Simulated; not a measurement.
# BaTiO3 (P1): band structure with LDA+U

Aim: the band structure of BaTiO3 with LDA+U.

Everything below comes from runs of the program. Logs are shortened: lines on timing, memory, paths and dates and some standing lists are left out, and cuts for length are marked.

### Step 1. The structure

The typed cell holds 10 atoms: a = 6.106 Å, b = 5.370 Å, c = 6.060 Å, α = 78.35°, β = 124.86°, γ = 127.36°.

### Step 2. Band structure, LDA+U

File input.yaml:

```yaml
crystal:
  lattice:
    - [4.53387605, -2.93796388, -2.84448813]
    - [-4.17915424, -2.17324007, 2.57872365]
    - [-4.67623927, 2.67137974, -2.77803116]
  atoms:
    - { symbol: Ba, position: [0.99294384, 0.49864198, 0.49912084] }
    - { symbol: Ba, position: [0.99811969, 0.99663923, 0.000137] }
    - { symbol: Ti, position: [0.49526869, 0.25090263, 0.73929018] }
    - { symbol: Ti, position: [0.49332958, 0.75157672, 0.24081355] }
    - { symbol: O, position: [0.5108239, 0.50216355, 0.01062875] }
    - { symbol: O, position: [0.51040972, 0.0023124, 0.5087025] }
    - { symbol: O, position: [0.49548448, 0.49573515, 0.49912776] }
    - { symbol: O, position: [0.49557131, 0.99266336, 0.99920158] }
    - { symbol: O, position: [0.01119185, 0.00686691, 0.50886708] }
    - { symbol: O, position: [0.00441694, 0.50249807, 0.00167076] }
hamiltonian:
  xc: lda
  pseudopotentials: { kind: paw }
  hubbard: { sites: [{ species: Ti, l: d, u_eff: 1.0 }] }
kpoints:
  mp_grid: { grid: [7, 7, 6] }
  band_path:
    path:
      - [[-0.5, 0.0, 0.5], [0.0, 0.0, 0.0], [0.0, 0.0, -0.5]]
      - [[-0.5, 0.0, 0.0], [0.0, 0.0, 0.0], [0.5, -0.5, 0.0]]
      - [[0.0, -0.5, 0.5], [0.0, 0.0, 0.0], [0.5, -0.5, -0.5]]
      - [[0.0, -0.5, 0.0], [0.0, 0.0, 0.0]]
    npoints: 10
scf:
  occupations: { method: fermi_dirac, width: 0.05 }
  n_extra_bands: 25
output:
  forces: true
  stress: true
  eigenvalues: true
  fatbands: true
```

Potentials or basis: built-in PAW.

On the command line:

```bash
$ dft run input.yaml --threads 4 --pin off --max-ram 11264MiB --backend cpu --events-out ev --progress --plain --runs-dir out
```

The log of the run:

```text
Warning: RAYON_NUM_THREADS=4 ignored (pool sized by the plan → 4); use --threads N
Ba: projections on atomic orbitals take those of the free atom [Kr 4d10] 5s2 5p6 6s2, of charge +0.00 (hamiltonian.pseudopotentials.projection_atoms); the dataset's partial waves leave at most 9.7e-6 of an orbital's norm unspanned inside its sphere
Ti: projections on atomic orbitals take those of the free atom [Ne] 3s2 3p6 3d2 4s2, of charge +0.00 (hamiltonian.pseudopotentials.projection_atoms); the dataset's partial waves leave at most 4.1e-7 of an orbital's norm unspanned inside its sphere
O: projections on atomic orbitals take those of the free atom [He] 2s2 2p4, of charge +0.00 (hamiltonian.pseudopotentials.projection_atoms); the dataset's partial waves leave at most 1.9e-8 of an orbital's norm unspanned inside its sphere
scf.n_extra_bands = 25 over 40 filled bands (N_el = 80.0): the run solves 65 bands
Engine: dft, x86_64-unknown-linux-gnu
Pseudopotentials: kind: paw
Pseudopotential: Ba, paw, valence charge 10, recommended cutoff 420 eV (normal), Ba.paw
Pseudopotential: Ti, paw, valence charge 12, recommended cutoff 420 eV (normal), Ti.paw
Pseudopotential: O, paw, valence charge 6, recommended cutoff 420 eV (normal), O.paw
Functional definition: SPW92
  exchange = slater_x
  correlation = pw_c
Crystal: 10 atoms, lattice volume = 126.341 Å³
Basis set: ecut = 420 eV, 2467 PW (Γ)
Bands: 65, of which v1, the nominal top of the filled ones, is band 40 counted from 1 (39 counted from 0)
Symmetry: 1 space group operations
Space group: P1 (ITA 1), of the structure as read, at distance tolerance 5.0e-5 Å
k-points: 148 of 294 (time reversal used)
Non-local potential: Ba, projectors of the file, l = 0: 3, l = 1: 2, l = 2: 2, l = 3: 2
Non-local potential: Ti, projectors of the file, l = 0: 3, l = 1: 2, l = 2: 3, l = 3: 1
Non-local potential: O, projectors of the file, l = 0: 2, l = 1: 2, l = 2: 1
PAW form: soft (Blöchl's): semilocal exchange-correlation on the pseudo side does not see the compensation charge
PAW frozen core: Ba, regenerated for the run's functional, and the local potential with it (the file was generated under x = pbe(κ = 0.804, μ = 0.2195149727645171), c = pbe(β = 0.06672455060314922))
PAW frozen core: Ti, regenerated for the run's functional, and the local potential with it (the file was generated under x = pbe(κ = 0.804, μ = 0.2195149727645171), c = pbe(β = 0.06672455060314922))
PAW frozen core: O, regenerated for the run's functional, and the local potential with it (the file was generated under x = pbe(κ = 0.804, μ = 0.2195149727645171), c = pbe(β = 0.06672455060314922))
PAW one-centre angular grid: Ba, 194 points (default); XC on 64 Gauss nodes
PAW one-centre angular grid: Ti, 590 points (default); XC on 64 Gauss nodes
PAW one-centre angular grid: O, 110 points (default); XC on 64 Gauss nodes
Initial density: superposition of atomic densities (chi_scale 0.1, normalization cell, long waves of neutral atoms under a Hubbard term (reshape's long-wave potential 0.00 eV rms, cloud 2.81 Å wide))
Initial wavefunctions: pseudopotential atomic-orbital guess
Functional: x = slater, c = lda
SCF iter   1: F=—  HF=-19805.611489 eV  |F-HF|=—  |Δ(HF+E_count)|=         —  Δρ=5.85e-2  dr2=4.92e0  ethr=3.10e-3  ⟨swp⟩=6.4  Hψ=46192  notcnv=0  defer=1532
preconditioner: auto → Resta (q_TF=auto, 2.528 Å⁻¹)  ε∞=4.6  [insulator: Δε(μ)=1.313 eV  Ē_g=13.487 eV  σ=0.050 eV  W_gap=1.00  n_scr=32 (ndim 8)  ℏωp=25.6 eV  f_vac=0.000  D(μ)=0.00/eV (n_scr^D=0)  ε∞_Penn≈4.6]
SCF iter   2: F=—  HF=-19804.461281 eV  |F-HF|=—  |Δ(HF+E_count)|=    1.15e0  Δρ=2.76e-2  dr2=1.17e0  ethr=3.10e-3  ⟨swp⟩=3.0  Hψ=16445  notcnv=0  defer=2625
SCF iter   3: F=—  HF=-19804.177475 eV  |F-HF|=—  |Δ(HF+E_count)|=   2.84e-1  Δρ=1.64e-2  dr2=3.28e-1  ethr=1.46e-3  ⟨swp⟩=2.8  Hψ=12182  notcnv=0  defer=2625
SCF iter   4: F=—  HF=-19804.107980 eV  |F-HF|=—  |Δ(HF+E_count)|=   6.95e-2  Δρ=6.38e-3  dr2=5.59e-2  ethr=4.10e-4  ⟨swp⟩=2.4  Hψ=16865  notcnv=0  defer=2549
SCF iter   5: F=—  HF=-19804.098290 eV  |F-HF|=—  |Δ(HF+E_count)|=   9.69e-3  Δρ=3.04e-3  dr2=1.14e-2  ethr=6.99e-5  ⟨swp⟩=2.0  Hψ=11000  notcnv=0  defer=2549
SCF iter   6: F=—  HF=-19804.096140 eV  |F-HF|=—  |Δ(HF+E_count)|=   2.15e-3  Δρ=1.01e-3  dr2=1.19e-3  ethr=1.42e-5  ⟨swp⟩=2.0  Hψ=12046  notcnv=0  defer=2549
SCF iter   7: F=—  HF=-19804.095997 eV  |F-HF|=—  |Δ(HF+E_count)|=   1.42e-4  Δρ=2.65e-4  dr2=1.02e-4  ethr=1.48e-6  ⟨swp⟩=2.4  Hψ=11250  notcnv=0  defer=2549
SCF iter   8: F=—  HF=-19804.095988 eV  |F-HF|=—  |Δ(HF+E_count)|=   8.85e-6  Δρ=1.05e-4  dr2=1.38e-5  ethr=1.28e-7  ⟨swp⟩=2.2  Hψ=10739  notcnv=0  defer=2549
SCF iter   9: F=—  HF=-19804.096041 eV  |F-HF|=—  |Δ(HF+E_count)|=   5.26e-5  Δρ=2.63e-5  dr2=1.01e-6  ethr=1.73e-8  ⟨swp⟩=2.0  Hψ=12109  notcnv=0  defer=2549
SCF iter  10: F=—  HF=-19804.096041 eV  |F-HF|=—  |Δ(HF+E_count)|=   9.68e-8  Δρ=1.02e-5  dr2=1.50e-7  ethr=1.26e-9  ⟨swp⟩=2.1  Hψ=12259  notcnv=0  defer=2549
SCF iter  11: F=-19804.096041 eV  HF=-19804.096041 eV  |F-HF|=8.55e-8  |Δ(HF+E_count)|=   3.63e-9  Δρ=9.26e-6  dr2=9.65e-8  ethr=1.25e-10  ⟨swp⟩=17.8  Hψ=66179  notcnv=0
SCF 1 converged in 11 iterations: F = -19804.096041 eV  dr2 = 9.65e-8
NSCF: frozen V_eff on 74 k-points
SCF converged after 11 iterations
Free energy (F): -19804.096041 eV
Harris-Foulkes:  -19804.096041 eV  (|F-HF|=8.55e-8)
Internal energy: -19804.096040 eV  (E = F + TS)
E sigma→0 (E₀):  -19804.096041 eV
Entropy (-TS):   -0.000001 eV (-0.000 meV/atom)
Fermi energy:    11.232267 eV
--- Per-component energies (eV) ---
  E_band       = -283.103355
  E_kinetic    = 1941.823120
  E_local      = -4246.858423  (includes V_loc(G=0)·N_el)
  E_nonlocal   = 433.945642
  E_hartree    = 1653.768104
  E_xc         = -972.184515
  E_vxc        = -1087.465073  (∫ρ·V_xc dr)
  E_hubbard    = 1.793224  (on-site DFT+U / exact-exchange correction)
  E_vhub       = 1.198252  (the Hubbard potential's part of the band-sum identity)
  E_paw        = -12991.271408  (= ΣΔE_a)
  E_vpaw       = -633.302233  (= ΣTr[D̂ρ^β])
  E_aug_tail   = 0.015207  (compensation charges beyond the density's cutoff)
  E_ewald      = -5626.925451
  E_core_change = 1.798461  (= ΣΔE_core)
  E_smearing   = -0.000001  (= −TS)
  E_closure    = -0.000000  (closes the sum)
  Σ components = -19804.096041   (vs F -19804.096041, Δ=0.00e0)
--- Forces (eV/Å), atoms counted from 1 ---
  atom   1  Ba     0.10672522    -0.20536881    -0.09063552
  atom   2  Ba    -0.01929452    -0.18694804     0.11618534
  atom   3  Ti     0.11169670     0.69988175    -0.47079900
  atom   4  Ti     0.19605984     0.55404295    -0.41265566
  atom   5  O     -0.25443149     0.14021008     0.11018573
  atom   6  O     -0.17921009     0.20210418     0.18271092
  atom   7  O      0.04286253    -0.72490517     0.29193306
  atom   8  O     -0.03002358    -0.85828887     0.40247963
  atom   9  O      0.04205038     0.25568285     0.02934483
  atom  10  O     -0.01644492     0.12361716    -0.15876177
  max |Σ_I F_I| component: 2.81e-5 eV/Å
--- Stress (GPa, compression-positive) ---
      -15.194477      12.757810      -4.446618
       12.757810      24.834467     -14.382889
       -4.446618     -14.382890       1.033698
  P = ⅓ Tr σ = 3.5579 GPa (35.579 kbar)
--- Band table (eV; the first three rows and the last of 148) ---
  k-point 0: bands = ["-45.8612", "-45.8430", "-22.7407", "-22.5839", "-22.4445", "-22.4080", "-22.3696", "-22.3475", "-14.4124", "-14.0555", "-7.0109", "-5.7905", "-5.6628", "-5.3637", "-5.1417", "-5.0069", "-0.7758", "-0.3374", "-0.0259", "-0.0064", "0.3738", "0.9466", "4.8893", "5.9295", "6.6314", "6.8580", "7.3777", "7.5040", "7.6036", "8.3182", "8.7383", "8.8832", "9.1941", "9.6678", "9.9504", "10.0957", "10.1628", "10.5113", "10.5924", "10.6864", "11.7194", "12.1313", "12.3047", "13.5465", "14.0927", "14.5725", "14.8964", "14.9357", "15.1568", "16.0307", "16.2992", "16.3490", "16.8553", "17.5414", "17.6942", "18.5553", "19.3125", "19.3753", "19.4477", "19.8424", "20.7086", "21.0710", "21.2463", "21.2638", "21.3852"]
  k-point 1: bands = ["-45.8611", "-45.8431", "-22.7304", "-22.5940", "-22.4423", "-22.4106", "-22.3691", "-22.3487", "-14.3855", "-14.0765", "-6.9548", "-5.8097", "-5.7575", "-5.3895", "-5.1698", "-5.0462", "-0.6530", "-0.1697", "0.0363", "0.0574", "0.3729", "0.9517", "5.1007", "5.9976", "6.6861", "6.7865", "7.2071", "7.3294", "7.6209", "8.0531", "8.5858", "8.6969", "9.0090", "9.3699", "9.7756", "9.9537", "10.0245", "10.4313", "10.4959", "10.6238", "12.0146", "12.3893", "12.6194", "13.8020", "13.9731", "14.7160", "14.8924", "15.0014", "15.3301", "16.1919", "16.4462", "16.6249", "17.0202", "18.0024", "18.0970", "18.6763", "19.0909", "19.3529", "19.3907", "19.8859", "19.9756", "21.1023", "21.2691", "21.3289", "21.3651"]
  k-point 2: bands = ["-45.8610", "-45.8433", "-22.7029", "-22.6213", "-22.4367", "-22.4169", "-22.3679", "-22.3513", "-14.3145", "-14.1360", "-6.7832", "-6.1359", "-5.6870", "-5.4619", "-5.2278", "-5.1193", "-0.3859", "0.0658", "0.1291", "0.3323", "0.3725", "0.9518", "5.6660", "6.0668", "6.5784", "6.7609", "6.9270", "7.1527", "7.3985", "7.7282", "8.0116", "8.5163", "8.6180", "8.8256", "9.5100", "9.5913", "9.9724", "10.2437", "10.3918", "10.5243", "12.5717", "12.9713", "13.2829", "13.6386", "14.2558", "14.4125", "14.5784", "15.7490", "15.8185", "16.2451", "16.9670", "17.4162", "17.7255", "18.2888", "18.4580", "18.7842", "19.0733", "19.1417", "19.2111", "19.5673", "19.9985", "21.0902", "21.2261", "21.2373", "21.3302"]
  k-point 147: bands = ["-45.8610", "-45.8431", "-22.7426", "-22.5831", "-22.4312", "-22.4201", "-22.3673", "-22.3523", "-14.3214", "-14.0985", "-7.0240", "-5.8721", "-5.7000", "-5.6137", "-5.4184", "-5.1958", "-0.0651", "0.1258", "0.2237", "0.5406", "0.8250", "1.0848", "4.9156", "6.2783", "6.5721", "6.7596", "7.2273", "7.2737", "7.4693", "8.0409", "8.2664", "8.3649", "8.6171", "8.7439", "9.1697", "9.3068", "9.5856", "9.6004", "9.8819", "10.0578", "12.3116", "13.0275", "13.2852", "13.3281", "14.3277", "14.7892", "14.8931", "15.6167", "15.8604", "16.2360", "17.2230", "17.4853", "17.6473", "18.3745", "18.5665", "18.8431", "19.0263", "19.7115", "19.8200", "19.9985", "20.6413", "20.8703", "21.0701", "21.1446", "21.2767"]
Occupation matrices written to <dir>
```

Run time: 29 s. Hardware: 4 threads of Intel Xeon Platinum 8488C (Sapphire Rapids), shared host; peak memory 1.5 GiB.

What came out:

```yaml
Free_energy: -19804.0960 eV
Pressure: 3.6 GPa
Largest_force: 0.948 eV/Å
Band_gap_on_the_k_mesh: 1.03 eV
Band_gap_along_the_path: 1.03 eV
```

Forces on the atoms (eV/Å):
```
Ba   0.107 -0.205 -0.091
Ba  -0.019 -0.187  0.116
Ti   0.112  0.700 -0.471
Ti   0.196  0.554 -0.413
O   -0.254  0.140  0.110
O   -0.179  0.202  0.183
O    0.043 -0.725  0.292
O   -0.030 -0.858  0.402
O    0.042  0.256  0.029
O   -0.016  0.124 -0.159
```

Levels at the corners of the path, in eV from the valence-band top:
```
point  band 36  band 37  band 38  band 39  band 40  band 41  band 42  band 43  band 44  band 45
    X    -1.27    -1.12    -1.06    -0.72    -0.62     2.30     2.36     3.04     3.08     3.15
    Γ    -0.59    -0.52    -0.18    -0.09     0.00     1.03     1.44     1.62     2.86     3.41
    Y    -1.25    -0.63    -0.61    -0.31    -0.22     2.43     2.48     2.94     2.97     3.28
    L    -1.63    -1.59    -1.18    -0.87    -0.64     1.63     2.32     3.04     3.09     3.28
    Γ    -0.59    -0.52    -0.18    -0.09     0.00     1.03     1.44     1.62     2.86     3.41
    Z    -1.48    -0.73    -0.70    -0.40    -0.31     2.37     2.43     2.86     2.88     3.29
    N    -2.10    -1.93    -1.52    -1.08    -0.93     1.59     2.21     2.98     3.09     3.28
    Γ    -0.59    -0.52    -0.18    -0.09     0.00     1.03     1.44     1.62     2.86     3.41
    M    -0.83    -0.76    -0.60    -0.29    -0.21     1.65     2.33     2.40     2.99     3.41
    R    -1.96    -1.33    -1.29    -1.01    -0.92     2.54     2.58     2.96     2.97     3.17
    Γ    -0.59    -0.52    -0.18    -0.09     0.00     1.03     1.44     1.62     2.86     3.41
```

Eigenvalues of the final occupation matrices:
```csv
site,spin,trace,eigenvalues
site 1,1,1.19,0.18 0.21 0.23 0.26 0.32
site 2,1,1.19,0.18 0.21 0.23 0.26 0.32
```

Caveat: the pressure holds a Pulay correction of +0.8 GPa for the finite cutoff; spin-orbit coupling is left out, which moves the levels of the heavy elements; the PAW data sets come from PBE, with cores solved anew for the run's functional, which leaves a small shift of forces and pressure.
